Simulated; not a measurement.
# WH (sextet): wB97M-V, B2PLYP over a scan of the distance W1–H2, def2-TZVP

How well do these functionals follow the top wave-function level for WH (sextet) over a scan of the distance W1–H2?

Program: an electronic-structure code, Gaussian basis. Level of theory: def2-TZVP, all electrons in the functionals, frozen cores in the correlation of double hybrids and RPA. These are calculated values, not measurements.

The runs, in order: wB97M-V, B2PLYP, at 1.373 Å; 1.538 Å; 1.713 Å; 1.914 Å; 2.068 Å; 2.320 Å; 2.707 Å; 3.102 Å; 3.833 Å; 4.736 Å; 5.893 Å.

13 further runs of the same task are left out: 1 for a known fault of the program, 12 that didn't finish.

**1. The system**

The geometry derives from a PBE0/def2-TZVP stationary point (not a proven minimum). One bond is set to the value named and the two fragments are kept rigid. No spin-orbit coupling is included. Elements past krypton take def2 core potentials.

2 atoms, charge 0, spin multiplicity 6.

Atoms are counted from 1 here; the program's logs count them from 0.

Bond lengths: W1–H2 1.713 Å.

No dispersion term is added; wB97M-V holds VV10 nonlocal correlation.

The geometry shown and the zero of energy belong to the point 1.713 Å. The yardstick, UCCSD(T), and other wave-function levels (R restricted, U unrestricted, valence and pair active spaces) come from earlier runs.

**2. wB97M-V, 1.373 Å**

Input file in.yaml:

```yaml
crystal:
  periodic: [false, false, false]
  atoms:
    - {symbol: W, position_ang: [0.000000, 0.000000, 0.000000]}
    - {symbol: H, position_ang: [0.000000, 0.000000, 1.373000]}
basis:
  gaussian: {orbitals: def2-TZVP}
magnetization: {spin_polarized: true, initial_magnetization: 5}
hamiltonian: {xc: {name: wB97M-V}}
output: {forces: true, orbitals: {seedname: orbitals}}
```

Run with:

```console
$ dft run in.yaml --threads 1 --pin off --events-out ev --progress --plain --max-ram 2816MiB --backend cpu
```

What it wrote, shortened:

```text
Functional definition: wB97M-V
  name "wB97M-V"
  cite "Mardirossian & Head-Gordon, J. Chem. Phys. 144, 214110 (2016) doi:10.1063/1.4952647"
  cite "Becke, J. Chem. Phys. 107, 8554 (1997) doi:10.1063/1.475007"
  cite "Vydrov & Van Voorhis, J. Chem. Phys. 133, 244103 (2010) doi:10.1063/1.3521275"
  # Of w^i u^j: cxij and so on, Table III.
[...]
  gx(w, u) = 1 - cx + cx01*u + cx10*w
  gss(w, u) = css00 + css04*u^4 + css10*w + css20*w^2 + css43*w^4*u^3
  gos(w, u) = cos00 + cos10*w + (cos20 + cos21*u)*w^2 + (cos60 + cos61*u)*w^6
[...]
      + integral(e_c_pw_mod_opposite_spin*gos(b97_w_opposite, b97_u_opposite)) + vv10(b, c)
412 factors; their error is unknown
96 factors; integrals over basis functions are off by at most 2.6e-5 eV
[...]
mean field -1833.83495868 eV, -67.3921917135 hartree, gradient 3.8e-5 eV, S^2 8.757415; 0 other end points of the search recorded, 0 dependent functions left out
[...]
reference -1833.83499586 eV, -67.3921930800 hartree; 10, 5 occupied and 36, 41 virtual orbitals, 412 factors
Total energy: -1833.83499586 eV, -67.3921930800 hartree
Atom 0 at     0.000000     0.000000     0.000000 Å, force     0.000000     0.000000    -9.906143 eV/Å
Atom 1 at     0.000000     0.000000     1.373000 Å, force     0.000000     0.000000     9.906143 eV/Å
Dipole moment:     0.000000     0.000000    -0.336712 e Å
```

It took 4.8 s on 1 thread of AMD EPYC 7R13, shared host; peak memory 0.26 GiB.

From the report: ⟨S²⟩ of the determinant 8.757 (pure sextet: 8.75).

**3. wB97M-V, 1.538 Å**

Input file in.yaml:

```yaml
crystal:
  periodic: [false, false, false]
  atoms:
    - {symbol: W, position_ang: [0.000000, 0.000000, 0.000000]}
    - {symbol: H, position_ang: [0.000000, 0.000000, 1.538000]}
basis:
  gaussian: {orbitals: def2-TZVP}
magnetization: {spin_polarized: true, initial_magnetization: 5}
hamiltonian: {xc: {name: wB97M-V}}
output: {orbitals: {seedname: orbitals}}
```

Same command.

What it wrote, shortened:

```text
Functional definition: wB97M-V
  name "wB97M-V"
  cite "Mardirossian & Head-Gordon, J. Chem. Phys. 144, 214110 (2016) doi:10.1063/1.4952647"
  cite "Becke, J. Chem. Phys. 107, 8554 (1997) doi:10.1063/1.475007"
  cite "Vydrov & Van Voorhis, J. Chem. Phys. 133, 244103 (2010) doi:10.1063/1.3521275"
  # Of w^i u^j: cxij and so on, Table III.
[...]
  gx(w, u) = 1 - cx + cx01*u + cx10*w
  gss(w, u) = css00 + css04*u^4 + css10*w + css20*w^2 + css43*w^4*u^3
  gos(w, u) = cos00 + cos10*w + (cos20 + cos21*u)*w^2 + (cos60 + cos61*u)*w^6
[...]
      + integral(e_c_pw_mod_opposite_spin*gos(b97_w_opposite, b97_u_opposite)) + vv10(b, c)
412 factors; their error is unknown
96 factors; integrals over basis functions are off by at most 2.7e-5 eV
[...]
mean field -1834.89697420 eV, -67.4312200641 hartree, gradient 1.4e-5 eV, S^2 8.760305; 0 other end points of the search recorded, 0 dependent functions left out
reference -1834.89701158 eV, -67.4312214376 hartree; 10, 5 occupied and 36, 41 virtual orbitals, 412 factors
Total energy: -1834.89701158 eV, -67.4312214376 hartree
```

Run time: 3.9 s. Hardware: 1 thread of AMD EPYC 7R13, shared host; peak memory 0.26 GiB.

From the report: ⟨S²⟩ of the determinant 8.760 (pure sextet: 8.75).

**4. wB97M-V, 1.713 Å**

Input file in.yaml:

```yaml
crystal:
  periodic: [false, false, false]
  atoms:
    - {symbol: W, position_ang: [0.000000, 0.000000, 0.000000]}
    - {symbol: H, position_ang: [0.000000, 0.000000, 1.712600]}
basis:
  gaussian: {orbitals: def2-TZVP}
magnetization: {spin_polarized: true, initial_magnetization: 5}
hamiltonian: {xc: {name: wB97M-V}}
output: {forces: true, orbitals: {seedname: orbitals}}
```

The command is unchanged.

What it wrote, shortened:

```text
Functional definition: wB97M-V
  name "wB97M-V"
  cite "Mardirossian & Head-Gordon, J. Chem. Phys. 144, 214110 (2016) doi:10.1063/1.4952647"
  cite "Becke, J. Chem. Phys. 107, 8554 (1997) doi:10.1063/1.475007"
  cite "Vydrov & Van Voorhis, J. Chem. Phys. 133, 244103 (2010) doi:10.1063/1.3521275"
  # Of w^i u^j: cxij and so on, Table III.
[...]
  gx(w, u) = 1 - cx + cx01*u + cx10*w
  gss(w, u) = css00 + css04*u^4 + css10*w + css20*w^2 + css43*w^4*u^3
  gos(w, u) = cos00 + cos10*w + (cos20 + cos21*u)*w^2 + (cos60 + cos61*u)*w^6
[...]
      + integral(e_c_pw_mod_opposite_spin*gos(b97_w_opposite, b97_u_opposite)) + vv10(b, c)
412 factors; their error is unknown
96 factors; integrals over basis functions are off by at most 2.7e-5 eV
[...]
mean field -1835.18786585 eV, -67.4419101350 hartree, gradient 3.3e-5 eV, S^2 8.764194; 1 other end points of the search recorded, 0 dependent functions left out
[...]
reference -1835.18790301 eV, -67.4419115006 hartree; 10, 5 occupied and 36, 41 virtual orbitals, 412 factors
Total energy: -1835.18790301 eV, -67.4419115006 hartree
Atom 0 at     0.000000     0.000000     0.000000 Å, force     0.000000     0.000000    -0.108427 eV/Å
Atom 1 at     0.000000     0.000000     1.712600 Å, force    -0.000000    -0.000000     0.108427 eV/Å
Dipole moment:     0.000000    -0.000000    -0.461375 e Å
```

It took 6.5 s on 1 thread of AMD EPYC 7R13, shared host; peak memory 0.26 GiB.

From the report: ⟨S²⟩ of the determinant 8.764 (pure sextet: 8.75).

**5. wB97M-V, 1.914 Å**

Changes to in.yaml since step 4:

```diff
@@ -4,3 +4,3 @@
     - {symbol: W, position_ang: [0.000000, 0.000000, 0.000000]}
-    - {symbol: H, position_ang: [0.000000, 0.000000, 1.712600]}
+    - {symbol: H, position_ang: [0.000000, 0.000000, 1.914000]}
 basis:
```

Same command.

What it wrote, shortened:

```text
Functional definition: wB97M-V
  name "wB97M-V"
  cite "Mardirossian & Head-Gordon, J. Chem. Phys. 144, 214110 (2016) doi:10.1063/1.4952647"
  cite "Becke, J. Chem. Phys. 107, 8554 (1997) doi:10.1063/1.475007"
  cite "Vydrov & Van Voorhis, J. Chem. Phys. 133, 244103 (2010) doi:10.1063/1.3521275"
  # Of w^i u^j: cxij and so on, Table III.
[...]
  gx(w, u) = 1 - cx + cx01*u + cx10*w
  gss(w, u) = css00 + css04*u^4 + css10*w + css20*w^2 + css43*w^4*u^3
  gos(w, u) = cos00 + cos10*w + (cos20 + cos21*u)*w^2 + (cos60 + cos61*u)*w^6
[...]
      + integral(e_c_pw_mod_opposite_spin*gos(b97_w_opposite, b97_u_opposite)) + vv10(b, c)
412 factors; their error is unknown
96 factors; integrals over basis functions are off by at most 2.7e-5 eV
[...]
mean field -1834.98953453 eV, -67.4346215932 hartree, gradient 5.7e-5 eV, S^2 8.770609; 2 other end points of the search recorded, 0 dependent functions left out
[...]
reference -1834.98957142 eV, -67.4346229489 hartree; 10, 5 occupied and 36, 41 virtual orbitals, 412 factors
Total energy: -1834.98957142 eV, -67.4346229489 hartree
Atom 0 at     0.000000     0.000000     0.000000 Å, force    -0.000000     0.000000     1.808924 eV/Å
Atom 1 at     0.000000     0.000000     1.914000 Å, force    -0.000000    -0.000000    -1.808924 eV/Å
Dipole moment:    -0.000000    -0.000000    -0.543221 e Å
```

It took 4.6 s on 1 thread of AMD EPYC 7R13, shared host; peak memory 0.26 GiB.

From the report: ⟨S²⟩ of the determinant 8.771 (pure sextet: 8.75).

From 1.713 Å: +19.1 kJ/mol.

**6. wB97M-V, 2.068 Å**

Changes to in.yaml since step 5:

```diff
@@ -4,3 +4,3 @@
     - {symbol: W, position_ang: [0.000000, 0.000000, 0.000000]}
-    - {symbol: H, position_ang: [0.000000, 0.000000, 1.914000]}
+    - {symbol: H, position_ang: [0.000000, 0.000000, 2.068000]}
 basis:
```

Launched as before.

What it wrote, shortened:

```text
Functional definition: wB97M-V
  name "wB97M-V"
  cite "Mardirossian & Head-Gordon, J. Chem. Phys. 144, 214110 (2016) doi:10.1063/1.4952647"
  cite "Becke, J. Chem. Phys. 107, 8554 (1997) doi:10.1063/1.475007"
  cite "Vydrov & Van Voorhis, J. Chem. Phys. 133, 244103 (2010) doi:10.1063/1.3521275"
  # Of w^i u^j: cxij and so on, Table III.
[...]
  gx(w, u) = 1 - cx + cx01*u + cx10*w
  gss(w, u) = css00 + css04*u^4 + css10*w + css20*w^2 + css43*w^4*u^3
  gos(w, u) = cos00 + cos10*w + (cos20 + cos21*u)*w^2 + (cos60 + cos61*u)*w^6
[...]
      + integral(e_c_pw_mod_opposite_spin*gos(b97_w_opposite, b97_u_opposite)) + vv10(b, c)
412 factors; their error is unknown
96 factors; integrals over basis functions are off by at most 2.7e-5 eV
[...]
mean field -1834.65531423 eV, -67.4223392237 hartree, gradient 5.3e-5 eV, S^2 8.778381; 2 other end points of the search recorded, 0 dependent functions left out
[...]
reference -1834.65535100 eV, -67.4223405751 hartree; 10, 5 occupied and 36, 41 virtual orbitals, 412 factors
Total energy: -1834.65535100 eV, -67.4223405751 hartree
Atom 0 at     0.000000     0.000000     0.000000 Å, force     0.000000     0.000000     2.446778 eV/Å
Atom 1 at     0.000000     0.000000     2.068000 Å, force     0.000000    -0.000000    -2.446778 eV/Å
Dipole moment:    -0.000000     0.000000    -0.607846 e Å
```

It took 9 s on 1 thread of AMD EPYC 7R13, shared host; peak memory 0.26 GiB.

From the report: ⟨S²⟩ of the determinant 8.778 (pure sextet: 8.75).

From 1.713 Å: +51.4 kJ/mol.

**7. wB97M-V, 2.320 Å**

Changes to in.yaml since step 6:

```diff
@@ -4,3 +4,3 @@
     - {symbol: W, position_ang: [0.000000, 0.000000, 0.000000]}
-    - {symbol: H, position_ang: [0.000000, 0.000000, 2.068000]}
+    - {symbol: H, position_ang: [0.000000, 0.000000, 2.320000]}
 basis:
```

Same command.

What it wrote, shortened:

```text
Functional definition: wB97M-V
  name "wB97M-V"
  cite "Mardirossian & Head-Gordon, J. Chem. Phys. 144, 214110 (2016) doi:10.1063/1.4952647"
  cite "Becke, J. Chem. Phys. 107, 8554 (1997) doi:10.1063/1.475007"
  cite "Vydrov & Van Voorhis, J. Chem. Phys. 133, 244103 (2010) doi:10.1063/1.3521275"
  # Of w^i u^j: cxij and so on, Table III.
[...]
  gx(w, u) = 1 - cx + cx01*u + cx10*w
  gss(w, u) = css00 + css04*u^4 + css10*w + css20*w^2 + css43*w^4*u^3
  gos(w, u) = cos00 + cos10*w + (cos20 + cos21*u)*w^2 + (cos60 + cos61*u)*w^6
[...]
      + integral(e_c_pw_mod_opposite_spin*gos(b97_w_opposite, b97_u_opposite)) + vv10(b, c)
412 factors; their error is unknown
98 factors; integrals over basis functions are off by at most 2.7e-5 eV
[...]
mean field -1833.99167849 eV, -67.3979510602 hartree, gradient 3.2e-5 eV, S^2 8.808875; 4 other end points of the search recorded, 0 dependent functions left out
[...]
reference -1833.99171527 eV, -67.3979524119 hartree; 10, 5 occupied and 36, 41 virtual orbitals, 412 factors
Total energy: -1833.99171527 eV, -67.3979524119 hartree
Atom 0 at     0.000000     0.000000     0.000000 Å, force     0.000000    -0.000000     2.699747 eV/Å
Atom 1 at     0.000000     0.000000     2.320000 Å, force     0.000000     0.000000    -2.699747 eV/Å
Dipole moment:    -0.000000     0.000000    -0.709317 e Å
```

It took 7 s on 1 thread of AMD EPYC 7R13, shared host; peak memory 0.26 GiB.

From the report: ⟨S²⟩ of the determinant 8.809 (pure sextet: 8.75).

From 1.713 Å: +115.4 kJ/mol.

**8. wB97M-V, 2.707 Å**

Input file in.yaml:

```yaml
crystal:
  periodic: [false, false, false]
  atoms:
    - {symbol: W, position_ang: [0.000000, 0.000000, 0.000000]}
    - {symbol: H, position_ang: [0.000000, 0.000000, 2.707000]}
basis:
  gaussian: {orbitals: def2-TZVP}
magnetization: {spin_polarized: true, initial_magnetization: 5}
hamiltonian: {xc: {name: wB97M-V}}
output: {orbitals: {seedname: orbitals}}
```

The command is unchanged.

What it wrote, shortened:

```text
Functional definition: wB97M-V
  name "wB97M-V"
  cite "Mardirossian & Head-Gordon, J. Chem. Phys. 144, 214110 (2016) doi:10.1063/1.4952647"
  cite "Becke, J. Chem. Phys. 107, 8554 (1997) doi:10.1063/1.475007"
  cite "Vydrov & Van Voorhis, J. Chem. Phys. 133, 244103 (2010) doi:10.1063/1.3521275"
  # Of w^i u^j: cxij and so on, Table III.
[...]
  gx(w, u) = 1 - cx + cx01*u + cx10*w
  gss(w, u) = css00 + css04*u^4 + css10*w + css20*w^2 + css43*w^4*u^3
  gos(w, u) = cos00 + cos10*w + (cos20 + cos21*u)*w^2 + (cos60 + cos61*u)*w^6
[...]
      + integral(e_c_pw_mod_opposite_spin*gos(b97_w_opposite, b97_u_opposite)) + vv10(b, c)
412 factors; their error is unknown
98 factors; integrals over basis functions are off by at most 2.8e-5 eV
[...]
mean field -1833.06474432 eV, -67.3638868579 hartree, gradient 1.8e-5 eV, S^2 9.119363; 4 other end points of the search recorded, 0 dependent functions left out
reference -1833.06478171 eV, -67.3638882318 hartree; 10, 5 occupied and 36, 41 virtual orbitals, 412 factors
Total energy: -1833.06478171 eV, -67.3638882318 hartree
```

Run time: 11 s. Hardware: 1 thread of AMD EPYC 7R13, shared host; peak memory 0.26 GiB.

From the report: ⟨S²⟩ of the determinant 9.119 (pure sextet: 8.75).

From 1.713 Å: +204.9 kJ/mol.

**9. wB97M-V, 3.102 Å**

Changes to in.yaml since step 8:

```diff
@@ -4,3 +4,3 @@
     - {symbol: W, position_ang: [0.000000, 0.000000, 0.000000]}
-    - {symbol: H, position_ang: [0.000000, 0.000000, 2.707000]}
+    - {symbol: H, position_ang: [0.000000, 0.000000, 3.102000]}
 basis:
```

The command is unchanged.

What it wrote, shortened:

```text
Functional definition: wB97M-V
  name "wB97M-V"
  cite "Mardirossian & Head-Gordon, J. Chem. Phys. 144, 214110 (2016) doi:10.1063/1.4952647"
  cite "Becke, J. Chem. Phys. 107, 8554 (1997) doi:10.1063/1.475007"
  cite "Vydrov & Van Voorhis, J. Chem. Phys. 133, 244103 (2010) doi:10.1063/1.3521275"
  # Of w^i u^j: cxij and so on, Table III.
[...]
  gx(w, u) = 1 - cx + cx01*u + cx10*w
  gss(w, u) = css00 + css04*u^4 + css10*w + css20*w^2 + css43*w^4*u^3
  gos(w, u) = cos00 + cos10*w + (cos20 + cos21*u)*w^2 + (cos60 + cos61*u)*w^6
[...]
      + integral(e_c_pw_mod_opposite_spin*gos(b97_w_opposite, b97_u_opposite)) + vv10(b, c)
412 factors; their error is unknown
98 factors; integrals over basis functions are off by at most 2.8e-5 eV
[...]
mean field -1832.32208821 eV, -67.3365947492 hartree, gradient 8.2e-6 eV, S^2 8.893306; 2 other end points of the search recorded, 0 dependent functions left out
reference -1832.32212588 eV, -67.3365961337 hartree; 10, 5 occupied and 36, 41 virtual orbitals, 412 factors
Total energy: -1832.32212588 eV, -67.3365961337 hartree
```

Run time: 15 s. Hardware: 1 thread of AMD EPYC 7R13, shared host; peak memory 0.27 GiB.

From the report: ⟨S²⟩ of the determinant 8.893 (pure sextet: 8.75).

From 1.713 Å: +276.5 kJ/mol.

**10. wB97M-V, 3.833 Å**

Input file in.yaml:

```yaml
crystal:
  periodic: [false, false, false]
  atoms:
    - {symbol: W, position_ang: [0.000000, 0.000000, 0.000000]}
    - {symbol: H, position_ang: [0.000000, 0.000000, 3.833000]}
basis:
  gaussian: {orbitals: def2-TZVP}
magnetization: {spin_polarized: true, initial_magnetization: 5}
hamiltonian: {xc: {name: wB97M-V}}
output: {forces: true, orbitals: {seedname: orbitals}}
```

Same command.

What it wrote, shortened:

```text
Functional definition: wB97M-V
  name "wB97M-V"
  cite "Mardirossian & Head-Gordon, J. Chem. Phys. 144, 214110 (2016) doi:10.1063/1.4952647"
  cite "Becke, J. Chem. Phys. 107, 8554 (1997) doi:10.1063/1.475007"
  cite "Vydrov & Van Voorhis, J. Chem. Phys. 133, 244103 (2010) doi:10.1063/1.3521275"
  # Of w^i u^j: cxij and so on, Table III.
[...]
  gx(w, u) = 1 - cx + cx01*u + cx10*w
  gss(w, u) = css00 + css04*u^4 + css10*w + css20*w^2 + css43*w^4*u^3
  gos(w, u) = cos00 + cos10*w + (cos20 + cos21*u)*w^2 + (cos60 + cos61*u)*w^6
[...]
      + integral(e_c_pw_mod_opposite_spin*gos(b97_w_opposite, b97_u_opposite)) + vv10(b, c)
412 factors; their error is unknown
98 factors; integrals over basis functions are off by at most 2.8e-5 eV
[...]
mean field -1832.12016661 eV, -67.3291742674 hartree, gradient 3.9e-8 eV, S^2 8.840681; 2 other end points of the search recorded, 0 dependent functions left out
[...]
reference -1832.12020414 eV, -67.3291756465 hartree; 10, 5 occupied and 36, 41 virtual orbitals, 412 factors
Total energy: -1832.12020414 eV, -67.3291756465 hartree
Atom 0 at     0.000000     0.000000     0.000000 Å, force     0.000000     0.000000     0.063695 eV/Å
Atom 1 at     0.000000     0.000000     3.833000 Å, force    -0.000000    -0.000000    -0.063695 eV/Å
Dipole moment:     0.000000     0.000000    -0.028989 e Å
```

It took 56 s on 1 thread of AMD EPYC 7R13, shared host; peak memory 0.27 GiB.

From the report: ⟨S²⟩ of the determinant 8.841 (pure sextet: 8.75).

From 1.713 Å: +296.0 kJ/mol.

**11. wB97M-V, 4.736 Å**

Input file in.yaml:

```yaml
crystal:
  periodic: [false, false, false]
  atoms:
    - {symbol: W, position_ang: [0.000000, 0.000000, 0.000000]}
    - {symbol: H, position_ang: [0.000000, 0.000000, 4.736000]}
basis:
  gaussian: {orbitals: def2-TZVP}
magnetization: {spin_polarized: true, initial_magnetization: 5}
hamiltonian: {xc: {name: wB97M-V}}
output: {orbitals: {seedname: orbitals}}
```

Same command.

What it wrote, shortened:

```text
Functional definition: wB97M-V
  name "wB97M-V"
  cite "Mardirossian & Head-Gordon, J. Chem. Phys. 144, 214110 (2016) doi:10.1063/1.4952647"
  cite "Becke, J. Chem. Phys. 107, 8554 (1997) doi:10.1063/1.475007"
  cite "Vydrov & Van Voorhis, J. Chem. Phys. 133, 244103 (2010) doi:10.1063/1.3521275"
  # Of w^i u^j: cxij and so on, Table III.
[...]
  gx(w, u) = 1 - cx + cx01*u + cx10*w
  gss(w, u) = css00 + css04*u^4 + css10*w + css20*w^2 + css43*w^4*u^3
  gos(w, u) = cos00 + cos10*w + (cos20 + cos21*u)*w^2 + (cos60 + cos61*u)*w^6
[...]
      + integral(e_c_pw_mod_opposite_spin*gos(b97_w_opposite, b97_u_opposite)) + vv10(b, c)
412 factors; their error is unknown
98 factors; integrals over basis functions are off by at most 2.8e-5 eV
[...]
mean field -1832.10569500 eV, -67.3286424455 hartree, gradient 5.8e-6 eV, S^2 8.824517; 10 other end points of the search recorded, 0 dependent functions left out
reference -1832.10573498 eV, -67.3286439147 hartree; 10, 5 occupied and 36, 41 virtual orbitals, 412 factors
Total energy: -1832.10573498 eV, -67.3286439147 hartree
```

Wall time 2 min (1 thread of AMD EPYC 7R13, shared host); peak memory 0.25 GiB.

From the report: ⟨S²⟩ of the determinant 8.825 (pure sextet: 8.75).

From 1.713 Å: +297.4 kJ/mol.

**12. wB97M-V, 5.893 Å**

Input file in.yaml:

```yaml
crystal:
  periodic: [false, false, false]
  atoms:
    - {symbol: W, position_ang: [0.000000, 0.000000, 0.000000]}
    - {symbol: H, position_ang: [0.000000, 0.000000, 5.893000]}
basis:
  gaussian: {orbitals: def2-TZVP}
magnetization: {spin_polarized: true, initial_magnetization: 5}
hamiltonian: {xc: {name: wB97M-V}}
output: {forces: true, orbitals: {seedname: orbitals}}
```

The command is unchanged.

What it wrote, shortened:

```text
Functional definition: wB97M-V
  name "wB97M-V"
  cite "Mardirossian & Head-Gordon, J. Chem. Phys. 144, 214110 (2016) doi:10.1063/1.4952647"
  cite "Becke, J. Chem. Phys. 107, 8554 (1997) doi:10.1063/1.475007"
  cite "Vydrov & Van Voorhis, J. Chem. Phys. 133, 244103 (2010) doi:10.1063/1.3521275"
  # Of w^i u^j: cxij and so on, Table III.
[...]
  gx(w, u) = 1 - cx + cx01*u + cx10*w
  gss(w, u) = css00 + css04*u^4 + css10*w + css20*w^2 + css43*w^4*u^3
  gos(w, u) = cos00 + cos10*w + (cos20 + cos21*u)*w^2 + (cos60 + cos61*u)*w^6
[...]
      + integral(e_c_pw_mod_opposite_spin*gos(b97_w_opposite, b97_u_opposite)) + vv10(b, c)
412 factors; their error is unknown
98 factors; integrals over basis functions are off by at most 2.8e-5 eV
[...]
mean field -1832.10387716 eV, -67.3285756409 hartree, gradient 6.1e-11 eV, S^2 8.822921; 4 other end points of the search recorded, 0 dependent functions left out
[...]
reference -1832.10392151 eV, -67.3285772708 hartree; 10, 5 occupied and 36, 41 virtual orbitals, 412 factors
Total energy: -1832.10392151 eV, -67.3285772708 hartree
Atom 0 at     0.000000     0.000000     0.000000 Å, force     0.000000     0.000000     0.002025 eV/Å
Atom 1 at     0.000000     0.000000     5.893000 Å, force    -0.000000    -0.000000    -0.002025 eV/Å
Dipole moment:    -0.000000    -0.000000     0.000374 e Å
```

It took 1.8 min on 1 thread of AMD EPYC 7R13, shared host; peak memory 0.27 GiB.

From the report: ⟨S²⟩ of the determinant 8.823 (pure sextet: 8.75).

From 1.713 Å: +297.6 kJ/mol.

[end of part 1 of 2]
